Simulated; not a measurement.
# Migration of Ru in TiSi2, part 2 of 3

How high is the barrier in TiSi2 when Ru trades places with a neighbouring Ti vacancy? Supercell of 24 sites; relaxed ends, then a climbing-image band.

DFT PBE, scalar-relativistic, plane waves, PAW. Earlier steps stand in the parts before.

## (4) Changed: ecutwfc left out

File input.yaml:

```yaml
crystal:
  lattice:
    - [4.8077378227, 4.1351811257, 4.2795976051]
    - [-4.8077378227, 4.1351811257, -4.2795976051]
    - [-4.8077378227, -4.1351811257, 4.2795976051]
  atoms:
    - { symbol: Ru, position: [0.5084204109, 0.3851156551, 0.3797116456] }
    - { symbol: Ti, position: [0.5110025716, 0.8782234192, 0.8757264552] }
    - { symbol: Ti, position: [0.0040841123, 0.1365049339, 0.6289962228] }
    - { symbol: Ti, position: [-0.0022727044, 0.6224172721, 0.1326819072] }
    - { symbol: Ti, position: [-0.008925143, 0.2457465852, 0.2468033358] }
    - { symbol: Ti, position: [0.4946355169, -0.0069386186, 0.4975733642] }
    - { symbol: Ti, position: [0.5024334998, 0.5053548819, -0.0011856566] }
    - { symbol: Si, position: [0.3052790315, 0.9247596716, 0.0938845982] }
    - { symbol: Si, position: [0.3365344916, 0.4662261249, 0.6239312179] }
    - { symbol: Si, position: [0.8360888598, 0.7123286004, 0.3935146884] }
    - { symbol: Si, position: [0.8455237846, 0.2200099396, 0.8730401072] }
    - { symbol: Si, position: [0.6569454144, 0.2864895836, 0.1206335641] }
    - { symbol: Si, position: [0.6876692787, 0.7947963629, 0.6294324208] }
    - { symbol: Si, position: [0.162460765, 0.0385336722, 0.3772441084] }
    - { symbol: Si, position: [0.1579491868, 0.5468014308, 0.8698307006] }
    - { symbol: Si, position: [0.6582714664, 0.9102143745, 0.2501153102] }
    - { symbol: Si, position: [0.6509697543, 0.4032049546, 0.7457562596] }
    - { symbol: Si, position: [0.1671696171, 0.6661797375, 0.5071638512] }
    - { symbol: Si, position: [0.170554854, 0.1627351924, 0.0096324633] }
    - { symbol: Si, position: [0.3462239377, 0.5917345781, 0.2543266256] }
    - { symbol: Si, position: [0.3397684333, 0.0903586556, 0.750087568] }
    - { symbol: Si, position: [0.8232118345, 0.3301400212, 0.4897921796] }
    - { symbol: Si, position: [0.8460010263, 0.8390629714, 0.0013070627] }
basis:
  xc_grid: 2
kpoints:
  mp_grid: { grid: [4, 4, 4], shift: [0.5, 0.5, 0.5] }
hamiltonian:
  xc: pbe
scf:
  occupations: { method: gaussian, width: 0.1 }
output:
  forces: true
  eigenvalues: true
```

Run with:

```sh
$ dft run input.yaml --threads 4 --pin off --max-ram 10240MiB --backend cpu --events-out ev --progress --plain --runs-dir out
```

What it wrote (excerpt; [...] marks lines left out):

```text
Warning: RAYON_NUM_THREADS=4 ignored (pool sized by the plan → 4); use --threads N
[...]
Pseudopotentials: kind: paw
Pseudopotential: Ru, paw, valence charge 16, recommended cutoff 420 eV (normal), Ru.paw
Pseudopotential: Ti, paw, valence charge 12, recommended cutoff 420 eV (normal), Ti.paw
Pseudopotential: Si, paw, valence charge 4, recommended cutoff 420 eV (normal), Si.paw
Functional definition: PBE
[...]
Crystal: 23 atoms, lattice volume = 340.328 Å³
[...]
  atom   1  Ru     0.00482445     0.00009261     0.00258908
  atom   2  Ti     0.00148128    -0.00197491    -0.00869692
  atom   3  Ti    -0.00296532     0.00057048    -0.00446923
  atom   4  Ti     0.00407393    -0.00134134     0.00230981
  atom   5  Ti     0.00059048     0.00140533    -0.00475734
  atom   6  Ti    -0.00502127    -0.00072975     0.00083024
  atom   7  Ti    -0.00080568     0.00265334     0.00063947
  atom   8  Si     0.00246379    -0.00019883     0.00679335
[...]
--- Band table (eV; the first three rows and the last of 32) ---
[...]
```

Wall time 26 s (4 threads of Intel Xeon at 2.70GHz, shared host); peak memory 1.6 GiB.

```tsv
run	ending	energy change	gap (eV)	force (eV/Å)	cycles	time
step 2	converged	0	0.00	0.01	-	3.4 min
variant	converged	0.0 meV/atom	0.00	0.01	7	26 s
```

The changed keys (ecutwfc) make no visible difference here (energy 0.0 meV/atom).

## (5) The cell after the jump, relaxed

Ru now sits on the site that was empty.

File input.yaml:

```yaml
crystal:
  lattice:
    - [4.8077378227, 4.1351811257, 4.2795976051]
    - [-4.8077378227, 4.1351811257, -4.2795976051]
    - [-4.8077378227, -4.1351811257, 4.2795976051]
  atoms:
    - { symbol: Ru, position: [1.0, 0.75, 0.75] }
    - { symbol: Ti, position: [0.5, 0.875, 0.875] }
    - { symbol: Ti, position: [0.0, 0.125, 0.625] }
    - { symbol: Ti, position: [0.0, 0.625, 0.125] }
    - { symbol: Ti, position: [0.0, 0.25, 0.25] }
    - { symbol: Ti, position: [0.5, 0.0, 0.5] }
    - { symbol: Ti, position: [0.5, 0.5, 0.0] }
    - { symbol: Si, position: [0.3368244589, 0.9618244589, 0.125] }
    - { symbol: Si, position: [0.3368244589, 0.4618244589, 0.625] }
    - { symbol: Si, position: [0.8368244589, 0.7118244589, 0.375] }
    - { symbol: Si, position: [0.8368244589, 0.2118244589, 0.875] }
    - { symbol: Si, position: [0.6631755411, 0.2881755411, 0.125] }
    - { symbol: Si, position: [0.6631755411, 0.7881755411, 0.625] }
    - { symbol: Si, position: [0.1631755411, 0.0381755411, 0.375] }
    - { symbol: Si, position: [0.1631755411, 0.5381755411, 0.875] }
    - { symbol: Si, position: [0.6631755411, 0.9131755411, 0.25] }
    - { symbol: Si, position: [0.6631755411, 0.4131755411, 0.75] }
    - { symbol: Si, position: [0.1631755411, 0.6631755411, 0.5] }
    - { symbol: Si, position: [0.1631755411, 0.1631755411, 0.0] }
    - { symbol: Si, position: [0.3368244589, 0.5868244589, 0.25] }
    - { symbol: Si, position: [0.3368244589, 0.0868244589, 0.75] }
    - { symbol: Si, position: [0.8368244589, 0.3368244589, 0.5] }
    - { symbol: Si, position: [0.8368244589, 0.8368244589, 0.0] }
basis:
  ecutwfc: 420
  xc_grid: 2
kpoints:
  mp_grid: { grid: [4, 4, 4], shift: [0.5, 0.5, 0.5] }
hamiltonian:
  xc: pbe
scf:
  occupations: { method: gaussian, width: 0.1 }
output:
  forces: true
  stress: false
  eigenvalues: true
  write_density: true
  write_potential: true
  elf: true
  volumetric_format: npy
relax:
  adjacent_minimum: "off"
  f_tol: 0.02
  max_steps: 60
```

Run with:

```sh
$ dft run input.yaml --threads 4 --pin off --max-ram 10240MiB --backend cpu --events-out ev --progress --plain --runs-dir out
```

What it wrote (excerpt; [...] marks lines left out):

```text
Warning: RAYON_NUM_THREADS=4 ignored (pool sized by the plan → 4); use --threads N
[...]
[... 5 set-up lines as earlier in the session ...]
[...]
Crystal: 23 atoms, lattice volume = 340.328 Å³
[...]
relax step   4: F+E_penalty+E_count = -31059.13671811 eV  Δ(F+E_penalty+E_count) = -1.423e-2 eV  max|allowed force component| = 4.972e-2 eV/Å  Δτ_max = 0.0460 Å  (6 SCF iters, dr2 threshold 4.90e-6 eV, accepted)
[...]
relax step   5: F+E_penalty+E_count = -31059.13882798 eV  Δ(F+E_penalty+E_count) = -2.110e-3 eV  max|allowed force component| = 2.451e-2 eV/Å  Δτ_max = 0.0124 Å  (6 SCF iters, accepted)
[...]
SCF iter   6: F=-31059.139214 eV  HF=-31059.139214 eV  |F-HF|=6.00e-10  |Δ(HF+E_count)|=   3.12e-9  Δρ=8.02e-7  dr2=4.67e-9  ethr=2.49e-11  ⟨swp⟩=12.0  Hψ=21563  notcnv=0
```

## (6) More of the same log: Ru after trading places with the vacancy, charge +0, atoms relaxed

The log, continued:

```text
SCF 6 converged in 6 iterations: F = -31059.139214 eV  dr2 = 4.67e-9
relax step   6: F+E_penalty+E_count = -31059.13921406 eV  Δ(F+E_penalty+E_count) = -3.861e-4 eV  max|allowed force component| = 8.736e-3 eV/Å  Δτ_max = 0.0060 Å  (6 SCF iters, accepted)
SCF converged after 6 iterations
Free energy (F): -31059.139214 eV
Harris-Foulkes:  -31059.139214 eV  (|F-HF|=6.00e-10)
Internal energy: -31059.096592 eV  (E = F + TS)
E sigma→0 (E₀):  -31059.117903 eV
Entropy (-TS):   -0.042622 eV (-1.853 meV/atom)
Fermi energy:    11.954867 eV
--- Per-component energies (eV) ---
  E_band       = -861.647947
  E_kinetic    = 2822.488213
  E_local      = -8992.315589  (includes V_loc(G=0)·N_el)
  E_nonlocal   = 793.441896
  E_hartree    = 3772.894223
  E_xc         = -1677.893328
  E_vxc        = -1745.690501  (∫ρ·V_xc dr)
  E_paw        = -17947.921353  (= ΣΔE_a)
  E_vpaw       = -1285.361583  (= ΣTr[D̂ρ^β])
  E_aug_tail   = 0.000633  (compensation charges beyond the density's cutoff)
  E_ewald      = -9829.791287
  E_smearing   = -0.042622  (= −TS)
  E_closure    = 0.000000  (closes the sum)
  Σ components = -31059.139214   (vs F -31059.139214, Δ=0.00e0)
--- Forces (eV/Å), atoms counted from 1 ---
  atom   1  Ru    -0.00483731    -0.00008851    -0.00257144
  atom   2  Ti    -0.00059470    -0.00141035     0.00475566
  atom   3  Ti     0.00502131     0.00072670    -0.00083612
  atom   4  Ti     0.00079105    -0.00264512    -0.00064428
  atom   5  Ti    -0.00146606     0.00199700     0.00873547
  atom   6  Ti     0.00294456    -0.00055789     0.00445412
  atom   7  Ti    -0.00407445     0.00133298    -0.00231410
  atom   8  Si    -0.00472687     0.00041376    -0.00081964
  atom   9  Si     0.00404180     0.00146543    -0.00605119
  atom  10  Si    -0.00091044     0.00283290    -0.00037758
  atom  11  Si     0.00041685     0.00244671     0.00159493
  atom  12  Si    -0.00569774     0.00393329    -0.00185022
  atom  13  Si    -0.00049037     0.00197039    -0.00431961
  atom  14  Si    -0.00514757    -0.00129809    -0.00228893
  atom  15  Si     0.00438044    -0.00337911     0.00427122
  atom  16  Si     0.00180326    -0.00044459    -0.00099752
  atom  17  Si    -0.00704764    -0.00234604    -0.00137327
  atom  18  Si     0.00571407    -0.00135125    -0.00151890
  atom  19  Si    -0.00247523     0.00020216    -0.00676771
  atom  20  Si     0.00681261     0.00066301     0.00505948
  atom  21  Si    -0.00092050    -0.00067295     0.00037381
  atom  22  Si     0.00830084    -0.00137393    -0.00006920
  atom  23  Si    -0.00185282    -0.00243455     0.00354345
  max |Σ_I F_I| component: 1.81e-5 eV/Å
--- Band table (eV; the first three rows and the last of 32) ---
  k-point 0: bands = ["-60.8774", "-44.4418", "-44.4342", "-44.4212", "-44.3934", "-44.3832", "-44.3337", "-30.9623", "-30.9058", "-30.8321", "-20.8269", "-20.8049", "-20.7975", "-20.7902", "-20.7834", "-20.7685", "-20.7559", "-20.7484", "-20.7257", "-20.7179", "-20.7001", "-20.6889", "-20.6773", "-20.6644", "-20.6530", "-20.6396", "-20.6169", "-20.6099", "-0.2554", "1.2435", "1.3240", "1.6358", "2.5278", "2.6575", "3.1126", "3.3284", "3.8653", "4.0129", "4.5181", "4.7036", "4.9408", "5.3753", "5.5848", "6.7294", "6.9841", "7.1338", "7.2714", "7.5775", "8.1896", "8.2419", "8.4578", "8.5724", "8.7135", "8.8254", "8.9787", "9.0134", "9.2692", "9.4482", "9.5260", "9.6608", "9.7633", "9.8872", "9.9442", "10.0958", "10.2578", "10.3182", "10.5019", "10.6040", "10.6922", "10.8903", "11.0517", "11.2122", "11.3238", "11.3678", "11.4244", "11.6682", "12.1352", "12.4939", "12.6452", "12.7759", "12.8964", "13.0801", "13.2203", "13.4011", "13.6912", "13.7480", "13.9301", "14.0603", "14.2315", "14.2475", "14.4353", "14.5178", "14.6155", "14.7021", "14.7942", "14.8190", "14.9326", "15.1899", "15.2356"]
  k-point 1: bands = ["-60.8774", "-44.4418", "-44.4343", "-44.4212", "-44.3934", "-44.3832", "-44.3337", "-30.9623", "-30.9058", "-30.8321", "-20.8268", "-20.8048", "-20.7976", "-20.7924", "-20.7825", "-20.7650", "-20.7564", "-20.7477", "-20.7233", "-20.7185", "-20.7071", "-20.6851", "-20.6783", "-20.6654", "-20.6517", "-20.6381", "-20.6182", "-20.6107", "0.3263", "0.4163", "1.2638", "1.3074", "2.7913", "2.8381", "3.4278", "3.4435", "3.6916", "3.8470", "4.4564", "4.6030", "5.6232", "5.7795", "6.2857", "6.3883", "6.9022", "7.0854", "7.1165", "7.1965", "7.5422", "7.7322", "8.2412", "8.3862", "8.6246", "8.8903", "9.0040", "9.2000", "9.3594", "9.4433", "9.5076", "9.6733", "9.7679", "9.8281", "10.0997", "10.1739", "10.2672", "10.3314", "10.5681", "10.7365", "10.8465", "10.8713", "11.0366", "11.2074", "11.3696", "11.4160", "11.5870", "11.7102", "11.8412", "12.1434", "12.5739", "12.7502", "12.8822", "13.1273", "13.2221", "13.4755", "13.7178", "13.8138", "13.9712", "14.1639", "14.2792", "14.3210", "14.4086", "14.4557", "14.5550", "14.6275", "14.7452", "14.8520", "14.9957", "15.1094", "15.2413"]
  k-point 2: bands = ["-60.8774", "-44.4419", "-44.4342", "-44.4212", "-44.3935", "-44.3831", "-44.3337", "-30.9623", "-30.9058", "-30.8321", "-20.8276", "-20.8056", "-20.7994", "-20.7914", "-20.7823", "-20.7612", "-20.7568", "-20.7516", "-20.7207", "-20.7151", "-20.7093", "-20.6863", "-20.6792", "-20.6690", "-20.6474", "-20.6395", "-20.6168", "-20.6101", "-0.2530", "1.2087", "1.3636", "1.6248", "2.5272", "2.6463", "3.1790", "3.3160", "3.8003", "4.0298", "4.5198", "4.7163", "4.9139", "5.4461", "5.4944", "6.7506", "7.0296", "7.1579", "7.2937", "7.5702", "8.1595", "8.2724", "8.4225", "8.6055", "8.6777", "8.7673", "8.9787", "9.0760", "9.2229", "9.4427", "9.5066", "9.6372", "9.7681", "9.9068", "10.0174", "10.1177", "10.2578", "10.4135", "10.4940", "10.5876", "10.6819", "10.8086", "10.8857", "11.0477", "11.3357", "11.3670", "11.6419", "11.8842", "12.0133", "12.2673", "12.4847", "12.8439", "13.0141", "13.1098", "13.3246", "13.4827", "13.7006", "13.9007", "13.9584", "14.0560", "14.2183", "14.2677", "14.3531", "14.5659", "14.6011", "14.6965", "14.7869", "14.8805", "14.9577", "15.1022", "15.1707"]
  k-point 31: bands = ["-60.8774", "-44.4418", "-44.4343", "-44.4212", "-44.3934", "-44.3832", "-44.3337", "-30.9623", "-30.9058", "-30.8321", "-20.8269", "-20.8046", "-20.7991", "-20.7895", "-20.7832", "-20.7681", "-20.7558", "-20.7491", "-20.7257", "-20.7172", "-20.7007", "-20.6893", "-20.6776", "-20.6648", "-20.6525", "-20.6394", "-20.6164", "-20.6095", "-0.2540", "1.2397", "1.3297", "1.6270", "2.5701", "2.6450", "3.1175", "3.3420", "3.8116", "3.9611", "4.5553", "4.6899", "4.9247", "5.3945", "5.5747", "6.7742", "7.0443", "7.1374", "7.3333", "7.5447", "8.1545", "8.2225", "8.4455", "8.5304", "8.6626", "8.8899", "8.9833", "9.1133", "9.2224", "9.3849", "9.4940", "9.6280", "9.7951", "9.8100", "9.9558", "10.0821", "10.2865", "10.4189", "10.5448", "10.6452", "10.7578", "10.8932", "11.0224", "11.1494", "11.2496", "11.3425", "11.6453", "11.7899", "11.9311", "12.1924", "12.6276", "12.6765", "12.9698", "13.1142", "13.3309", "13.4656", "13.7242", "13.8544", "13.9831", "14.1001", "14.1564", "14.2720", "14.4039", "14.4866", "14.5389", "14.6662", "14.7860", "14.8790", "15.0774", "15.1668", "15.2184"]
--- Relaxed structure (6 steps of the walk, 6 accepted, 0 SCFs on fresh bases) ---
  F+E_penalty+E_count = -31059.13921406 eV   max|allowed force component| = 8.736e-3 eV/Å
  atoms:
    - { symbol: Ru, position: [0.9915795930394142, 0.7398843536004027, 0.7452883648868935] }
    - { symbol: Ti, position: [0.5089251390544158, 0.879253412288265, 0.8781966574561135] }
    - { symbol: Ti, position: [0.005364481920203834, 0.1319386210868374, 0.6274266346728246] }
    - { symbol: Ti, position: [-0.0024335017368683487, 0.6196451170789306, 0.12618565526410555] }
    - { symbol: Ti, position: [-0.011002573851366711, 0.2467765817400601, 0.24927354551219064] }
    - { symbol: Ti, position: [0.49591589138398107, -0.011504942435049403, 0.4960037760628502] }
    - { symbol: Ti, position: [0.5022727070601848, 0.5025827264733587, -0.007681909571317318] }
    - { symbol: Si, position: [0.32944514295463717, 0.9622647992594657, 0.11536754359876594] }
    - { symbol: Si, position: [0.3328303753440789, 0.4588202567119529, 0.6178361526822657] }
    - { symbol: Si, position: [0.8490302504157907, 0.7217950460870943, 0.37924374807147143] }
    - { symbol: Si, position: [0.8417285367185419, 0.21478563141908052, 0.8748846917630481] }
    - { symbol: Si, position: [0.6539989760376331, 0.28593702706308927, 0.12369293738946621] }
    - { symbol: Si, position: [0.6767881796268083, 0.7948599914459769, 0.6352078248145159] }
    - { symbol: Si, position: [0.16023157121436016, 0.03464134168323209, 0.3749124370634149] }
    - { symbol: Si, position: [0.1537760532481472, 0.533265420089658, 0.8706733682267715] }
    - { symbol: Si, position: [0.6544762115438838, 0.9049900599477569, 0.25195989445171557] }
    - { symbol: Si, position: [0.6639111465448158, 0.4126714049652397, 0.7314853111592972] }
    - { symbol: Si, position: [0.16346550794106077, 0.6587738735508526, 0.5010687800442163] }
    - { symbol: Si, position: [0.19472096916730428, 0.20024033212224449, 0.031115398503977303] }
    - { symbol: Si, position: [0.3420508045646705, 0.5781985764794302, 0.2551692936212281] }
    - { symbol: Si, position: [0.33753923258983926, 0.08646632449476804, 0.7477558866788127] }
    - { symbol: Si, position: [0.812330715382594, 0.3302036299630215, 0.49556757556712305] }
    - { symbol: Si, position: [0.84305458983587, 0.8385104148843324, 0.004366432080249241] }
```

Wall time 3.3 min (4 threads of Intel Xeon at 2.70GHz, shared host); peak memory 1.6 GiB.

The steps of the relaxation:

```tsv
step	energy from step 1 (eV/cell)	largest force component (eV/Å)
1	0.0000	0.6759
2	-0.3472	0.3318
3	-0.4114	0.1524
4	-0.4257	0.0497
5	-0.4278	0.0245
6	-0.4281	0.0087
```

Step 1 is the start.

The atom that moved most is Si19, by 0.26 Å.

The maps below use the cell's axes, with the origin moved to put the defect at the centre.

Density in a lattice plane of the grid's cell (edges 7.65 and 7.65 Å, at 0.502 of the third edge), which holds Ru and Ti.

Ten even steps from ' ' (0.16 e/Å³) to '@' (9.85 e/Å³):
```
%%**::            ::::..                    ..++
::..          ..==%%%%--                      ..
              ::##@@%%--                        
              ..--++--                          
                                                
                                                
                                                
                        ....                    
                      --****--                  
                    ::##@@@@++..                
                    --##%%##--            ..::..
                    ..----::            --##%%==
                                      ..++@@%%==
                                        --++==..
                                                
                                                
                                                
  ..                                            
++**--                                        ::
@@@@++                                      ..**
```
Columns run along the first of these edges and rows up along the second, over one cell in 24 and 20 even steps from the bottom left corner. Atoms in the plane (fractional): Ru at (0.51, 0.49), Ti at (0.90, 0.37), Ti at (0.39, 0.87), Ti at (0.02, 0.99).

ELF in the same plane.

Values, 12 rows by 12 columns:
```
0.62 0.31 0.25 0.16 0.62 0.51 0.26 0.51 0.76 0.74 0.38 0.29
0.24 0.41 0.45 0.16 0.53 0.47 0.24 0.63 0.65 0.65 0.46 0.21
0.69 0.63 0.59 0.19 0.27 0.16 0.25 0.60 0.53 0.44 0.42 0.58
0.71 0.57 0.63 0.50 0.30 0.29 0.28 0.34 0.38 0.27 0.40 0.68
0.63 0.60 0.59 0.49 0.46 0.25 0.52 0.45 0.23 0.30 0.43 0.60
0.17 0.50 0.63 0.56 0.39 0.54 0.34 0.65 0.22 0.30 0.15 0.18
0.33 0.48 0.73 0.61 0.33 0.49 0.65 0.40 0.28 0.11 0.55 0.50
0.21 0.54 0.63 0.49 0.39 0.26 0.27 0.41 0.39 0.11 0.57 0.41
0.23 0.57 0.54 0.44 0.44 0.55 0.64 0.56 0.58 0.22 0.24 0.25
0.25 0.23 0.36 0.51 0.54 0.71 0.70 0.57 0.67 0.51 0.33 0.31
0.53 0.42 0.16 0.58 0.63 0.65 0.67 0.64 0.59 0.53 0.50 0.13
0.06 0.60 0.16 0.44 0.15 0.15 0.18 0.46 0.58 0.63 0.40 0.45
```
Columns run along the first of these edges and rows up along the second, over one cell in 12 and 12 even steps from the bottom left corner. Atoms in the plane (fractional): Ru at (0.51, 0.49), Ti at (0.90, 0.37), Ti at (0.39, 0.87), Ti at (0.02, 0.99).

Both are smooth fields of the valence electrons: close to the nuclei they are not physical.

Maxima of ELF outside the ion cores: 0.86 on the Si–Si line, 1.0 Å from Si; 0.83 on the Si–Ti line, 0.9 Å from Si; 0.82 beside Si, off the lines to its neighbours, 0.9 Å from Si.

(Part 2 of 3 ends here.)
